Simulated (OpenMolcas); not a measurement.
# Tc⁵⁺ among point charges: CASSCF and CASPT2 levels and susceptibility

How does a field of 8 point charges split the states of Tc⁵⁺, and what χT follows?

The numbers are computed with OpenMolcas 26.06 (state-averaged CASSCF and CASPT2, spin-orbit coupling by RASSI with atomic mean-field integrals), except any that are marked as measured or tabulated.

### Step 1. What is computed

* Species: Tc⁵⁺ (technetium, Z = 43, 38 electrons)
* Basis: ANO-RCC-VTZP [7s6p4d2f1g], 68 functions
* Scalar Hamiltonian: DKH2, point nucleus
* Inactive shells: 1s 2s 2p 3s 3p 3d 4s 4p
* Active space: 2 electrons in 5 orbitals (4d)
* Some configurations of this space: 4d²
* Orbitals: optimised for each spin and parity, averaged over all roots

Outer shells as boxes (Hund's rule):

4d2
```
4d [↑ ][↑ ][  ][  ][  ]
```

The ion sits among 8 point charges of -1 e arranged as a cube (Oh), 2.25 Å from the ion.

The work runs as a chain of OpenMolcas steps in one folder; each step below is one input file. Labels, J, g values, rates, χT and fits are worked out afterwards by a script from the matrices that RASSI stores. The input lists half of the charges; inversion (Group=XYZ) makes the rest.

### Step 2. GATEWAY and SEWARD: basis and integrals

File a.inp:

```
&GATEWAY
Coord
1

Tc 0.0 0.0 0.0
Basis=ANO-RCC-VTZP
Group=XYZ
NoMove
AngMom=0.0 0.0 0.0
AMFI
XField
4 Angstrom 0
1.299038 1.299038 1.299038 -1.000000
1.299038 1.299038 -1.299038 -1.000000
1.299038 -1.299038 1.299038 -1.000000
1.299038 -1.299038 -1.299038 -1.000000
&SEWARD
```

Started as:

```
$ OMP_NUM_THREADS=1 MOLCAS_MEM=1689 MOLCAS_PROJECT=a pymolcas a.inp > a.log
```

Log:

```text
Basis set label: TC.ANO-RCC...7S6P4D2F1G.

      Electronic valence basis set:
      ------------------
      Associated Effective Charge  43.000000 au
      Associated Actual Charge     43.000000 au
      Nuclear Model: Point charge

      Shell  nPrim  nBasis  Cartesian Spherical Contaminant
         s      21       7        X
         p      18       6        X
         d      13       4                 X
         f       6       2                 X
         g       4       1                 X
                  Relativistic Douglas-Kroll-Hess integrals:
                    - DKH order of Hamiltonian: 2
                    - DKH order of Properties : 0
                  Atomic mean-field integrals
```

### Step 3. CASSCF: triplets of even parity, 10 roots

File a.inp:

```
&RASSCF
FileOrb=start.orb
Symmetry=1
Spin=3
nActEl=2 0 0
Inactive=9 9
Ras2=5 0
CIRoot=10 10 1
SDav=10
CIMx=300
Iter=120 100
PrWF=0.3
OrbListing=Nothing
MaxOrb=0
>>> COPY $Project.JobIph JOB001
```

Started as:

```
$ OMP_NUM_THREADS=1 MOLCAS_MEM=1689 MOLCAS_PROJECT=a pymolcas a.inp > a.log
```

start.orb holds the contracted functions of the basis, ordered by shell, or the orbitals of the step before.

Log:

```text
Wave function specifications:
      -----------------------------

      Number of closed shell electrons          36
      Number of electrons in active shells       2
      Max number of holes in RAS1 space          0
      Max nr of electrons in RAS3 space          0
      Number of inactive orbitals               18
      Number of active orbitals                  5
      Number of secondary orbitals              45
      Spin quantum number                      1.0
      State symmetry                             1
Orbital specifications:
      -----------------------

      Symmetry species                           1   2
                                                ag  au
      Frozen orbitals                            0   0
      Inactive orbitals                          9   9
      Active orbitals                            5   0
      RAS1 orbitals                              0   0
      RAS2 orbitals                              5   0
      RAS3 orbitals                              0   0
      Secondary orbitals                        22  23
      Deleted orbitals                           0   0
      Number of basis functions                 36  32
      Number of CSFs                            10
      Number of root(s) required                10
      Iter CI   SX   CI       RASSCF       Energy    max ROT     max BLB   max BLB  Level Ln srch  Step   QN
          iter iter root      energy       change     param      element    value   shift minimum  type update
 Nr of preliminary CI iterations:   1
      Total energies have been shifted. Add                -4000.00 au
        1   1    8    0  -286.12348607    0.00E+00   2.64E-01*   7  13 2 -4.33E-01*  0.00   0.00    SX    NO
        2   1    8    0  -286.46536975   -3.42E-01* -1.49E-02    7  16 2 -9.60E-02*  0.00   0.00    SX    NO
        3   1    7    0  -286.47281606   -7.45E-03* -5.98E-03    5  24 1  1.93E-02*  0.00   0.00    SX    NO
        4   1    7    0  -286.47331693   -5.01E-04*  1.78E-03    9  17 1 -6.27E-03*  0.00   0.00    SX    NO
        5   1    6    0  -286.47336004   -4.31E-05*  5.32E-04    8  14 2 -1.69E-03*  0.00   0.77    QN   YES
        6   1    4    0  -286.47336438   -4.33E-06*  2.82E-05    5  11 1  1.51E-05   0.00   1.00    QN   YES
        7   1    4    0  -286.47336438   -1.35E-09   6.85E-06    9  17 1 -3.34E-06   0.00   0.81    QN   YES
      Convergence after  7 iterations
        8   1    4    0  -286.47336438   -8.91E-11   6.85E-06    9  17 1 -6.00E-07   0.00   0.81    QN   YES
      Natural orbitals and occupation numbers for root  1
      sym 1:  -0.000000  -0.000000   1.000000  -0.000000   1.000000
      Natural orbitals and occupation numbers for root  2
      sym 1:   0.799517   0.000000   0.799517   0.200483   0.200483
      Natural orbitals and occupation numbers for root  3
      sym 1:   0.427067  -0.000000   0.427067   0.572933   0.572933
::    RASSCF root number  1 Total energy:  -4286.50369470
::    RASSCF root number  2 Total energy:  -4286.49464156
::    RASSCF root number  3 Total energy:  -4286.49464156
::    RASSCF root number  4 Total energy:  -4286.49464156
::    RASSCF root number  5 Total energy:  -4286.48749649
::    RASSCF root number  6 Total energy:  -4286.48749649
::    RASSCF root number  7 Total energy:  -4286.48749649
::    RASSCF root number  8 Total energy:  -4286.42784499
::    RASSCF root number  9 Total energy:  -4286.42784499
::    RASSCF root number 10 Total energy:  -4286.42784499
```

### Step 4. CASSCF: singlets of even parity, 15 roots

File a.inp:

```
&RASSCF
FileOrb=start.orb
Symmetry=1
Spin=1
nActEl=2 0 0
Inactive=9 9
Ras2=5 0
CIRoot=15 15 1
SDav=15
CIMx=300
Iter=120 100
PrWF=0.3
OrbListing=Nothing
MaxOrb=0
>>> COPY $Project.JobIph JOB002
```

Log:

```text
Wave function specifications:
      -----------------------------

      Number of closed shell electrons          36
      Number of electrons in active shells       2
      Max number of holes in RAS1 space          0
      Max nr of electrons in RAS3 space          0
      Number of inactive orbitals               18
      Number of active orbitals                  5
      Number of secondary orbitals              45
      Spin quantum number                      0.0
      State symmetry                             1
Orbital specifications:
      -----------------------

      Symmetry species                           1   2
                                                ag  au
      Frozen orbitals                            0   0
      Inactive orbitals                          9   9
      Active orbitals                            5   0
      RAS1 orbitals                              0   0
      RAS2 orbitals                              5   0
      RAS3 orbitals                              0   0
      Secondary orbitals                        22  23
      Deleted orbitals                           0   0
      Number of basis functions                 36  32
      Number of CSFs                            15
      Number of root(s) required                15
      Iter CI   SX   CI       RASSCF       Energy    max ROT     max BLB   max BLB  Level Ln srch  Step   QN
          iter iter root      energy       change     param      element    value   shift minimum  type update
 Nr of preliminary CI iterations:   1
      Total energies have been shifted. Add                -4000.00 au
        1   1    6    0  -286.40705824    0.00E+00  -9.64E-03   12  20 1 -4.51E-03*  0.00   0.00    SX    NO
        2   1    7    0  -286.40727955   -2.21E-04*  1.85E-03    7  13 2 -3.03E-03*  0.00   0.00    SX    NO
        3   1    6    0  -286.40728894   -9.39E-06*  5.90E-04    7  13 2  5.72E-04*  0.00   0.00    SX    NO
        4   1    6    0  -286.40728969   -7.51E-07*  1.61E-04    9  17 1  2.26E-04*  0.00   0.00    SX    NO
        5   1    5    0  -286.40728976   -6.89E-08*  3.68E-05    7  13 2  6.47E-05   0.00   0.76    QN   YES
        6   1    3    0  -286.40728977   -7.21E-09   5.70E-07    9  17 1  9.37E-07   0.00   1.00    QN   YES
      Convergence after  6 iterations
        7   1    3    0  -286.40728977   -1.09E-11   5.70E-07    6  26 1 -8.99E-08   0.00   1.00    QN   YES
      Natural orbitals and occupation numbers for root  1
      sym 1:   0.042624   0.088461   0.807510   0.253896   0.807510
      Natural orbitals and occupation numbers for root  2
      sym 1:   0.168193   0.002758   0.807510   0.214030   0.807510
      Natural orbitals and occupation numbers for root  3
      sym 1:   0.483830   0.558466   0.003852   0.454744   0.499109
::    RASSCF root number  1 Total energy:  -4286.44137003
::    RASSCF root number  2 Total energy:  -4286.44137003
::    RASSCF root number  3 Total energy:  -4286.43469545
::    RASSCF root number  4 Total energy:  -4286.43469545
::    RASSCF root number  5 Total energy:  -4286.43469545
::    RASSCF root number  6 Total energy:  -4286.41018844
::    RASSCF root number  7 Total energy:  -4286.40770993
::    RASSCF root number  8 Total energy:  -4286.40770993
::    RASSCF root number  9 Total energy:  -4286.40770993
::    RASSCF root number 10 Total energy:  -4286.40390115
::    RASSCF root number 11 Total energy:  -4286.40390115
::    RASSCF root number 12 Total energy:  -4286.40214177
::    RASSCF root number 13 Total energy:  -4286.40214177
::    RASSCF root number 14 Total energy:  -4286.40214177
::    RASSCF root number 15 Total energy:  -4286.27497431
```

### Step 5. State interaction with spin-orbit coupling

File a.inp:

```
&RASSI
NrOfJobIphs=2 10 15
1 2 3 4 5 6 7 8 9 10
1 2 3 4 5 6 7 8 9 10 11 12 13 14 15
IphNames
JOB001
JOB002
EJob
SpinOrbit
DIPRint=1.0
SOCoupling=1000.0
Subsets=2
Property=9
'ANGMOM' 1 'ANGMOM' 2 'ANGMOM' 3 'MLTPL  1' 1 'MLTPL  1' 2 'MLTPL  1' 3
'AMFI' 1 'AMFI' 2 'AMFI' 3
SOProperty=3
'ANGMOM' 1 'ANGMOM' 2 'ANGMOM' 3
```

Log:

```text
SPIN-FREE ENERGIES:
  (Shifted by EMIN (a.u.) =      -4286.5036946992)

 SF State       Relative EMIN(au)   Rel lowest level(eV)    D:o, cm**(-1)      L_eff

     1             0.0000000000        0.0000000000              0.0000         3.0
     2             0.0090531418        0.2463485388           1986.9350         3.0
     3             0.0090531418        0.2463485388           1986.9350         3.0
     4             0.0090531418        0.2463485388           1986.9350         3.0
     5             0.0161982132        0.4407758354           3555.0969         3.0
     6             0.0161982132        0.4407758354           3555.0969         3.0
     7             0.0161982132        0.4407758354           3555.0969         3.0
    11             0.0623246714        1.6959407050          13678.6843         2.2
    12             0.0623246714        1.6959407050          13678.6843         2.2
    13             0.0689992504        1.8775652520          15143.5850         2.1
    14             0.0689992504        1.8775652520          15143.5850         2.1
    15             0.0689992504        1.8775652520          15143.5850         2.1
    10             0.0758497074        2.0639756853          16647.0866         1.0
     8             0.0758497074        2.0639756853          16647.0866         1.0
     9             0.0758497074        2.0639756853          16647.0866         1.0
    16             0.0935062587        2.5444349225          20522.2517         4.0
    17             0.0959847735        2.6118787445          21066.2228         4.0
    18             0.0959847735        2.6118787445          21066.2228         4.0
    19             0.0959847735        2.6118787445          21066.2228         4.0
    20             0.0997935508        2.7155208556          21902.1528         3.9
    21             0.0997935508        2.7155208556          21902.1528         3.9
    22             0.1015529257        2.7633958847          22288.2909         4.0
    23             0.1015529257        2.7633958847          22288.2909         4.0
    24             0.1015529257        2.7633958847          22288.2909         4.0
    25             0.2287203846        6.2237987275          50198.3221         0.1
     Dipole printing threshold changed to   1.00000000E+00
Eigenvalues of complex Hamiltonian:
   -----------------------------------
  (Shifted by EMIN (a.u.) =      -4286.5036946992)

 SO State       Relative EMIN(au)   Rel lowest level(eV)    D:o, cm**(-1)     J-value

     1            -0.0059958584        0.0000000000              0.0000         1.9
     2            -0.0059958584        0.0000000000              0.0000         1.7
     3            -0.0059958584        0.0000000000              0.0000         1.8
     4             0.0008745083        0.1869522034           1507.8712         1.9
     5             0.0008745083        0.1869522034           1507.8712         1.3
     6             0.0063045048        0.3347099338           2699.6177         2.4
     7             0.0078048839        0.3755373287           3028.9128         2.5
     8             0.0078048839        0.3755373287           3028.9128         2.4
     9             0.0078048839        0.3755373287           3028.9128         2.4
    10             0.0081074978        0.3837718724           3095.3289         2.8
    11             0.0081074978        0.3837718724           3095.3289         2.2
    12             0.0081074978        0.3837718724           3095.3289         2.3
    13             0.0167053130        0.6177303446           4982.3312         2.8
    14             0.0167053130        0.6177303446           4982.3312         3.2
    15             0.0167053130        0.6177303446           4982.3312         2.8
    16             0.0200576434        0.7089518998           5718.0827         2.8
    17             0.0200576434        0.7089518998           5718.0827         3.5
    18             0.0221986411        0.7672114157           6187.9774         1.9
    19             0.0221986411        0.7672114157           6187.9774         3.6
    20             0.0221986411        0.7672114157           6187.9774         3.6
    21             0.0239109240        0.8138050075           6563.7800         3.2
    22             0.0605834112        1.8117142220          14612.4607         1.8
    23             0.0605834112        1.8117142220          14612.4607         1.6
    24             0.0651675624        1.9364553295          15618.5655         1.7
    25             0.0651675624        1.9364553295          15618.5655         1.2
    26             0.0651675624        1.9364553295          15618.5655         1.8
    27             0.0693379640        2.0499377397          16533.8629         0.1
    28             0.0731437124        2.1534974272          17369.1281         0.6
    29             0.0731437124        2.1534974272          17369.1281         0.6
    30             0.0731437124        2.1534974272          17369.1281         1.0
    31             0.0813453281        2.3766747599          19169.1747         1.2
    32             0.0813453281        2.3766747599          19169.1747         2.0
    33             0.0832728768        2.4291260343          19592.2228         1.1
    34             0.0832728768        2.4291260343          19592.2228         1.8
    35             0.0832728768        2.4291260343          19592.2228         1.8
    36             0.0939479684        2.7196100747          21935.1345         3.2
    37             0.0963846217        2.7859147884          22469.9181         2.9
    38             0.0963846217        2.7859147884          22469.9181         2.8
    39             0.0963846217        2.7859147884          22469.9181         3.8
    40             0.1003583936        2.8940466297          23342.0602         3.1
    41             0.1003583936        2.8940466297          23342.0602         3.1
Weights of the five most important spin-orbit-free states for each spin-orbit state.

 SO State  Total energy (au)           Spin-free states, spin, and weights
 -------------------------------------------------------------------------------------------------------
    1        -0.005996       1 1.0  0.6389    4 1.0  0.1541    2 1.0  0.1487    5 1.0  0.0204    3 1.0  0.0131
    2        -0.005996       1 1.0  0.6389    3 1.0  0.1485    4 1.0  0.1189    2 1.0  0.0485    6 1.0  0.0172
    3        -0.005996       1 1.0  0.6389    3 1.0  0.1543    2 1.0  0.1187    4 1.0  0.0429    7 1.0  0.0149
    4         0.000875       4 1.0  0.2395    5 1.0  0.2059    3 1.0  0.1905    6 1.0  0.1529    2 1.0  0.0982
    5         0.000875       2 1.0  0.2539    7 1.0  0.2080    3 1.0  0.1616    6 1.0  0.1488    4 1.0  0.1127
    6         0.006305       4 1.0  0.3333    3 1.0  0.3333    2 1.0  0.3333    1 1.0  0.0000    5 1.0  0.0000
    7         0.007805       1 1.0  0.2769    6 1.0  0.2115    7 1.0  0.1773    4 1.0  0.1309    3 1.0  0.1093
    8         0.007805       1 1.0  0.2769    6 1.0  0.2150    5 1.0  0.1617    2 1.0  0.1237    3 1.0  0.1156
    9         0.007805       1 1.0  0.2769    5 1.0  0.2271    7 1.0  0.1994    2 1.0  0.1165    4 1.0  0.1084
   10         0.008107       4 1.0  0.3899    3 1.0  0.2994    2 1.0  0.1556    6 1.0  0.0661    7 1.0  0.0533
   11         0.008107       4 1.0  0.3847    2 1.0  0.3570    3 1.0  0.1032    5 1.0  0.0771    7 1.0  0.0524
   12         0.008107       3 1.0  0.4423    2 1.0  0.3323    4 1.0  0.0703    6 1.0  0.0634    7 1.0  0.0491
```

These steps: 4.5 s of run time, 1 thread of Arm Neoverse V2, shared host.

States without spin-orbit coupling:

```
state  degeneracy  E (cm-1)  free-ion L (%)
  3A2           1         0         F (100)
  3T2           3      1987         F (100)
  3T1           3      3555         F (100)
   1E           2     13679          D (93)
  1T2           3     15144          D (98)
  3T1           3     16647         P (100)
  1A1           1     20522         G (100)
  1T1           3     21066         G (100)
   1E           2     21902          G (93)
  1T2           3     22288          G (98)
  1A1           1     50198         S (100)
```

With spin-orbit coupling:

| E (cm-1) | Degeneracy | Label | 2S+1 |
| --- | --- | --- | --- |
| 0.0 | 3 | T2 | 3 |
| 1508 | 2 | E | 3 |
| 2700 | 1 | A2 | 3 |
| 3029 | 3 | T2 | 3 |
| 3095 | 3 | T1 | 3 |
| 4982 | 3 | T2 | 3 |
| 5718 | 2 | E | 3 |
| 6188 | 3 | T1 | 3 |
| 6564 | 1 | A1 | 3 |
| 14612 | 2 | E | 1 |
| 15619 | 3 | T2 | 1 |
| 16534 | 1 | A1 | 3 |
| 17369 | 3 | T1 | 3 |
| 19169 | 2 | E | 3 |
| 19592 | 3 | T2 | 3 |
| 21935 | 1 | A1 | 1 |
| 22470 | 3 | T1 | 1 |
| 23342 | 2 | E | 1 |
| 23691 | 3 | T2 | 1 |
| 51757 | 1 | A1 | 1 |

Powder χT (cm³ K/mol): 0.01 at 2 K, 0.01 at 5 K, 0.01 at 10 K, 0.02 at 20 K, 0.04 at 50 K, 0.06 at 100 K, 0.09 at 150 K, 0.12 at 200 K, 0.14 at 250 K, 0.17 at 300 K.

A ligand-field fit to the states below 45000 cm-1 gives 10Dq = -1983 cm-1, B = 946 cm-1 and C = 3852 cm-1 (C/B = 4.07), with a deviation of 25 cm-1.

Orbitals of the lowest block (energies include the constant potential of the surroundings):

```
shell     space  energy (hartree)  mean occupation  ⟨r²⟩ (bohr²)
   1s  inactive         -777.8960            2.000       0.00155
   2s  inactive         -114.3533            2.000        0.0262
   2p  inactive         -102.2194            6.000        0.0207
   3s  inactive          -21.6003            2.000         0.195
   3p  inactive          -17.4979            6.000         0.199
   3d  inactive          -10.8374           10.000         0.189
   4s  inactive           -3.7180            2.000          1.22
   4p  inactive           -2.4282            6.000          1.45
   4d      RAS2                              2.000          2.25
```

(Continued in part 2 of 2.)
